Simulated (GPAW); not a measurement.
Runs of GPAW 26.7.0 on TiNbC2. Symmetry: R-3m, No. 166, trigonal system. The conventional cell has a = 3.130 Å, b = 3.130 Å, c = 15.290 Å, α = 90.00°, β = 90.00°, γ = 120.00°. Nb (site symmetry -3m) has 6 C at 2.23 Å as nearest neighbours. Ti (site symmetry -3m) is surrounded by 6 C at 2.19 Å. C (site symmetry 3m) is surrounded by 3 Ti at 2.19 Å and 3 Nb at 2.23 Å. The cell comes from a database or a generator and needn't be the stable form of this composition.

```csv
task,level,potentials or basis,k mesh,cutoff (eV),maxiter,convergence,band path,band points,gap on the mesh (eV),pressure (GPa),largest force (eV/Å)
single point,LDA,"the program's PAW data sets (release 1.2.1) made for this functional, pw",8 × 8 × 8,600,120,default,-,-,none,-15.2,(a)
band structure,PBEsol,"PAW data sets generated in the run's folder for this functional, pw",7 × 7 × 7,800,150,-,"GLB1,BZGX,QFP1Z,LP",100,-,-9.5,0.30
single point,PBEsol,"PAW data sets generated in the run's folder for this functional, pw",10 × 10 × 10,800,150,-,-,-,none,-9.5,0.30
band structure,LDA,"the program's PAW data sets (release 1.2.1) made for this functional, pw",7 × 7 × 7,800,150,-,"GLB1,BZGX,QFP1Z,LP",100,-,-15.2,0.34
```

Alike in all rows: no spin polarisation; cell as given; smearing fermi-dirac 0.05 eV.

Fill in the values left out.

(a) 0.33.

Caveats: the cutoff is short for stress and forces, so pressures can be off by a GPa or more (some runs); so large a pressure means that the cell lies far from this level's equilibrium, or that cutoff or potentials fall short (some runs).

A k mesh can miss the band edges, and the runs leave out spin-orbit coupling on Nb.

A gap of «none» marks a metal or a gap under the smearing width.

Not every run made on this cell is shown here.

Wall time of the runs with 4 atoms in the input: LDA single point, 2.3 min; LDA band structure, 4.8 min; PBEsol band structure, 5.5 min; PBEsol single point, 6.4 min. They ran on one thread of Arm Neoverse V1 or Arm Neoverse V2. This isn't a like-for-like benchmark. The hosts were shared, so the times are rough.
